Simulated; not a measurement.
# FePt3: a trigonal deformation path, part 3 of 3

Aim: for FePt3, look for other minima along a trigonal path.

DFT PBE, scalar-relativistic, plane waves, PAW. Earlier steps stand in the parts before.

### Step 6. ρ = 0.710

File input.yaml:

```yaml
crystal:
  lattice:
    - [3.9612813009, -0.423900951, -0.423900951]
    - [-0.423900951, 3.9612813009, -0.423900951]
    - [-0.423900951, -0.423900951, 3.9612813009]
  atoms:
    - { symbol: Fe, position: [0.0, 0.0, 0.0], spin: 3.66 }
    - { symbol: Pt, position: [0.0, 0.5, 0.5], spin: 0.43 }
    - { symbol: Pt, position: [0.5, 0.0, 0.5], spin: 0.43 }
    - { symbol: Pt, position: [0.5, 0.5, 0.0], spin: 0.43 }
basis:
  ecutwfc: 420
kpoints:
  mp_grid: { grid: [14, 14, 14] }
hamiltonian:
  xc: pbe
scf:
  occupations: { method: gaussian, width: 0.15 }
output:
  forces: true
  stress: true
  eigenvalues: true
  populations: true
magnetization:
  spin_polarized: true
```

Launch:

```sh
$ dft run input.yaml --threads 1 --pin off --max-ram 2560MiB --backend cpu --events-out ev --progress --plain --runs-dir out
```

What it wrote:

```text
Warning: RAYON_NUM_THREADS=1 ignored (pool sized by the plan → 1); use --threads N
Engine: dft, aarch64-unknown-linux-gnu
Pseudopotentials: kind: paw
Pseudopotential: Fe, paw, valence charge 16, recommended cutoff 420 eV (normal), Fe.paw
Pseudopotential: Pt, paw, valence charge 18, recommended cutoff 420 eV (normal), Pt.paw
Functional definition: PBE
  parameter kappa = 0.804
  parameter beta = 0.06672455060314922
  exchange = pbe_x(kappa = kappa, mu = beta*pi^2/3)
  correlation = pbe_c(beta = beta)
Crystal: 4 atoms, lattice volume = 59.872 Å³
Basis set: ecut = 420 eV, 1189 PW (Γ), exchange–correlation on 54×54×54 points (8 copies of the dense FFT grid, shifted against one another)
Bands: 45, of which v1, the nominal top of the filled ones, is band 35 counted from 1 (34 counted from 0)
Symmetry: 12 space group operations
Space group: R-3m (ITA 166), of the structure as read, at distance tolerance 3.9e-5 Å
Magnetic group: BNS 166.97 (UNI 1327), of the structure as read, at distance tolerance 3.9e-5 Å
k-points: 288 of 2744
Non-local potential: Fe, projectors of the file, l = 0: 3, l = 1: 2, l = 2: 3, l = 3: 1
Non-local potential: Pt, projectors of the file, l = 0: 3, l = 1: 2, l = 2: 2, l = 3: 1
PAW form: soft (Blöchl's): semilocal exchange-correlation on the pseudo side does not see the compensation charge
PAW one-centre angular grid: Fe, 590 points (default); XC on 64 Gauss nodes
PAW one-centre angular grid: Pt, 590 points (default); XC on 64 Gauss nodes
Initial density: superposition of atomic densities (chi_scale 0.1, normalization cell)
Starting moments: Σ|m| = 4.95 μB on 4 of 4 sites
Initial wavefunctions: pseudopotential atomic-orbital guess
Functional: x = pbe(κ = 0.804, μ = 0.2195149727645171), c = pbe(β = 0.06672455060314922)
SCF iter   1: F=—  HF=-42048.384192 eV  |F-HF|=—  |Δ(HF+E_count)|=         —  Δρ=4.40e-2 (↑4.40e-2 ↓3.74e-2)  dr2=3.07e0  dr2_m=1.53e-1  M=3.804 μB ∫|m|=3.829 μB  β_m=0.30  ethr=3.10e-3  ⟨swp⟩=5.9  Hψ=85733  notcnv=0  defer=153
Mixer restart at iter 1: flushing history
preconditioner: auto → Kerker (q_TF=auto, 2.800 Å⁻¹)  [metal: Δε(μ)=0.003 eV  Ē_g=9.108 eV  σ=0.150 eV  W_gap=0.01  n_scr=24 (ndim 8)  ℏωp=29.6 eV  f_vac=0.000  D(μ)=3.52/eV (n_scr^D=24)]
spin=Collinear: Kerker preconditioning applied to the charge; magnetization (m = ρ↑ − ρ↓) channel mixes plain (no charge-response kernel on spin).
SCF iter   2: F=—  HF=-42048.110790 eV  |F-HF|=—  |Δ(HF+E_count)|=   2.73e-1  Δρ=3.10e-2 (↑3.10e-2 ↓2.91e-2)  dr2=1.68e0  dr2_m=1.02e-1  M=3.728 μB ∫|m|=3.765 μB  β_m=0.65  ethr=3.10e-3  ⟨swp⟩=2.0  Hψ=34279  notcnv=0  defer=1514
SCF iter   3: F=—  HF=-42048.161557 eV  |F-HF|=—  |Δ(HF+E_count)|=   5.08e-2  Δρ=1.14e-2 (↑1.14e-2 ↓6.66e-3)  dr2=6.87e-2  dr2_m=1.17e-2  M=3.563 μB ∫|m|=3.647 μB  β_m=0.66  ethr=2.40e-3  ⟨swp⟩=2.7  Hψ=42142  notcnv=0  defer=1565
SCF iter   4: F=—  HF=-42048.140244 eV  |F-HF|=—  |Δ(HF+E_count)|=   2.13e-2  Δρ=5.42e-3 (↑3.66e-3 ↓5.42e-3)  dr2=5.47e-2  dr2_m=1.01e-3  M=3.549 μB ∫|m|=3.636 μB  β_m=0.65  ethr=9.82e-5  ⟨swp⟩=2.0  Hψ=53052  notcnv=0  defer=1637
SCF iter   5: F=—  HF=-42048.132357 eV  |F-HF|=—  |Δ(HF+E_count)|=   7.89e-3  Δρ=3.09e-3 (↑8.74e-4 ↓3.09e-3)  dr2=5.15e-3  dr2_m=9.68e-4  M=3.562 μB ∫|m|=3.651 μB  β_m=0.83  ethr=7.82e-5  ⟨swp⟩=2.1  Hψ=35369  notcnv=0  defer=1631
SCF iter   6: F=—  HF=-42048.136282 eV  |F-HF|=—  |Δ(HF+E_count)|=   3.92e-3  Δρ=1.79e-3 (↑4.66e-4 ↓1.79e-3)  dr2=2.71e-3  dr2_m=2.86e-4  M=3.569 μB ∫|m|=3.658 μB  β_m=0.91  ethr=7.35e-6  ⟨swp⟩=1.9  Hψ=32217  notcnv=0  defer=1636
SCF iter   7: F=—  HF=-42048.136765 eV  |F-HF|=—  |Δ(HF+E_count)|=   4.83e-4  Δρ=4.07e-4 (↑2.29e-4 ↓4.07e-4)  dr2=1.60e-4  dr2_m=7.16e-6  M=3.569 μB ∫|m|=3.658 μB  β_m=0.96  ethr=3.87e-6  ⟨swp⟩=2.3  Hψ=42975  notcnv=0  defer=1637
SCF iter   8: F=—  HF=-42048.136803 eV  |F-HF|=—  |Δ(HF+E_count)|=   3.76e-5  Δρ=1.16e-4 (↑9.69e-5 ↓1.16e-4)  dr2=1.71e-5  dr2_m=2.89e-7  M=3.568 μB ∫|m|=3.658 μB  β_m=0.98  ethr=2.28e-7  ⟨swp⟩=1.7  Hψ=29126  notcnv=0  defer=1636
SCF iter   9: F=—  HF=-42048.136803 eV  |F-HF|=—  |Δ(HF+E_count)|=   2.70e-7  Δρ=2.73e-5 (↑9.09e-6 ↓2.73e-5)  dr2=9.19e-7  dr2_m=5.47e-8  M=3.568 μB ∫|m|=3.658 μB  β_m=0.99  ethr=2.45e-8  ⟨swp⟩=2.0  Hψ=42439  notcnv=0  defer=1636
SCF iter  10: F=—  HF=-42048.136803 eV  |F-HF|=—  |Δ(HF+E_count)|=   1.69e-8  Δρ=4.58e-6 (↑4.58e-6 ↓2.80e-6)  dr2=1.75e-8  dr2_m=3.06e-9  M=3.568 μB ∫|m|=3.658 μB  β_m=0.99  ethr=1.31e-9  ⟨swp⟩=1.6  Hψ=27769  notcnv=0  defer=1636
SCF iter  11: F=-42048.136803 eV  HF=-42048.136803 eV  |F-HF|=2.83e-9  |Δ(HF+E_count)|=   1.00e-9  Δρ=1.90e-6 (↑7.16e-7 ↓1.90e-6)  dr2=3.85e-9  dr2_m=3.45e-10  M=3.568 μB ∫|m|=3.658 μB  ethr=2.50e-11  ⟨swp⟩=7.4  Hψ=96317  notcnv=0
SCF 1 converged in 11 iterations: F = -42048.136803 eV  dr2 = 3.85e-9
SCF converged after 11 iterations
Magnetization: 3.5683 μB (36.7842 up, 33.2158 down)
Absolute magnetization: 3.6582 μB (∫|ρ↑−ρ↓|, with the PAW one-centre terms)
Spin contamination: 0.1547 ħ² per cell (⟨S²⟩ above its minimum at these occupations)
Per-site moments (μB) at R_I (Å): [(3.003224112043065, 1.0465005400484426), (0.17017157813886874, 1.0465005400484424), (0.17017157813886896, 1.0465005400484424), (0.17017157813886874, 1.0465005400484424)]
Free energy (F): -42048.136803 eV
Harris-Foulkes:  -42048.136803 eV  (|F-HF|=2.83e-9)
Internal energy: -42048.101754 eV  (E = F + TS)
E sigma→0 (E₀):  -42048.119279 eV
Entropy (-TS):   -0.035048 eV (-8.762 meV/atom)
Fermi energy:    21.069025 eV
--- Per-component energies (eV) ---
  E_band       = -687.689455
  E_kinetic    = 2269.126962
  E_local      = -6961.567806  (includes V_loc(G=0)·N_el)
  E_nonlocal   = 824.851262
  E_hartree    = 2707.116831
  E_xc         = -904.756264
  E_vxc        = -1062.274636  (∫ρ·V_xc dr)
  E_paw        = -29732.928240  (= ΣΔE_a)
  E_vpaw       = -1172.060449  (= ΣTr[D̂ρ^β])
  E_aug_tail   = 0.001451  (compensation charges beyond the density's cutoff)
  E_ewald      = -10249.945951
  E_smearing   = -0.035048  (= −TS)
  E_closure    = 0.000000  (closes the sum)
  Σ components = -42048.136803   (vs F -42048.136803, Δ=0.00e0)
--- Forces (eV/Å), atoms counted from 1 ---
  atom   1  Fe    -0.00000000     0.00000000    -0.00000000
  atom   2  Pt     0.00000000     0.00000000    -0.00000000
  atom   3  Pt    -0.00000000     0.00000000    -0.00000000
  atom   4  Pt     0.00000000     0.00000000     0.00000000
  max |Σ_I F_I| component: 4.89e-29 eV/Å
--- Stress (GPa, compression-positive) ---
       21.543064      10.675739      10.675739
       10.675739      21.543064      10.675739
       10.675739      10.675739      21.543064
  P = ⅓ Tr σ = 21.5431 GPa (215.431 kbar)
--- Band table (eV; the first three rows and the last of 576) ---
  k-point 0 ↑: bands = ["-77.2827", "-77.2212", "-77.2212", "-68.1980", "-34.3192", "-34.3192", "-34.1163", "-31.9102", "-31.9102", "-31.6630", "-31.5277", "-31.4772", "-31.4772", "-31.2134", "-31.2134", "-31.1928", "11.4479", "14.2077", "14.5411", "14.5411", "14.8472", "14.8472", "15.1974", "16.1280", "16.1280", "18.8812", "18.8812", "19.0571", "20.2340", "20.2340", "20.2758", "20.5213", "20.5213", "20.5525", "21.7446", "21.7446", "23.1849", "23.2890", "23.5510", "23.5510", "28.4726", "28.4726", "29.3665", "30.4568", "30.4568"]
  k-point 1 ↑: bands = ["-77.2820", "-77.2219", "-77.2212", "-68.1980", "-34.3191", "-34.3188", "-34.1158", "-31.9074", "-31.9020", "-31.6597", "-31.5281", "-31.4777", "-31.4775", "-31.2201", "-31.2169", "-31.1983", "11.5184", "14.2501", "14.5783", "14.5836", "14.8629", "14.9025", "15.2293", "16.1382", "16.1617", "18.8563", "18.8655", "19.0262", "20.1146", "20.1738", "20.2383", "20.4488", "20.4873", "20.5084", "21.5286", "21.6358", "22.8267", "23.1520", "23.6493", "23.9537", "28.3413", "28.6004", "29.3429", "30.5627", "30.8410"]
  k-point 2 ↑: bands = ["-77.2800", "-77.2239", "-77.2212", "-68.1980", "-34.3188", "-34.3178", "-34.1143", "-31.8997", "-31.8777", "-31.6492", "-31.5292", "-31.4793", "-31.4785", "-31.2398", "-31.2368", "-31.2048", "11.7267", "14.3720", "14.6856", "14.7090", "14.9045", "15.0657", "15.3307", "16.1675", "16.2625", "18.7742", "18.8065", "18.9296", "19.8072", "19.9561", "20.1272", "20.2502", "20.3636", "20.4767", "21.1142", "21.3584", "22.2993", "22.3551", "24.2372", "24.5900", "28.1241", "28.7390", "29.5034", "30.8428", "31.3850"]
  k-point 287 ↓: bands = ["-77.1560", "-77.1560", "-77.1006", "-64.7448", "-31.8812", "-31.6830", "-31.6830", "-31.4953", "-31.3371", "-31.3371", "-31.0884", "-31.0884", "-31.0832", "-30.8155", "-30.8155", "-30.7788", "14.2195", "14.2195", "14.5840", "15.1772", "15.4131", "16.8505", "16.8505", "17.1752", "17.1752", "19.7440", "20.0275", "20.0275", "20.0892", "20.2208", "20.2208", "20.6145", "20.6396", "20.6396", "21.9060", "21.9060", "22.1698", "22.8663", "22.8663", "24.9581", "26.1585", "26.1585", "27.7177", "33.0227", "33.4202"]
--- Löwdin populations: 4 sites ---
  site symbol       q [e]    m [muB]
     0     Fe     15.4491     3.0390
     1     Pt     17.9925     0.1865
     2     Pt     17.9925     0.1865
     3     Pt     17.9925     0.1865
  spilling = 0.008194 (of n_electrons = 70.000000)
Error: SIGTERM received: cancelled ahead of the end of the searches for a lower state and the checks behind the self-consistent cycle: the result that stood is reported, with what was made of it, and may lie above the state on which the run would have ended. A resume of <dir> goes on from the state saved last, or from a result that was left at `state.next`, and makes the searches and checks that nothing else bars: give the resume the same folder of runs
Name the folder of runs with --runs-dir
```

Wall time 2.1 min (1 thread of Arm Neoverse V1, shared host).

The SCF converged, but the job hit its time limit in the analysis after it, so its record is incomplete and it isn't used below.

### Step 7. All points together

```
    point  energy above the reference (meV/cell)  pressure (GPa)  largest force (eV/Å)
ρ = 0.500                                 3413.1            36.0                  0.00
ρ = 2.000                                16110.5           166.5                  0.00
```

### Step 8. Results

This closing draws on all 3 parts.

| quantity | value |
| --- | --- |
| points finished | 2 |
| costliest of them | 16110.5 meV/cell at ρ = 2.000 |

What this shows: No fit is made from so few points. The runs treat Pt without spin-orbit coupling.
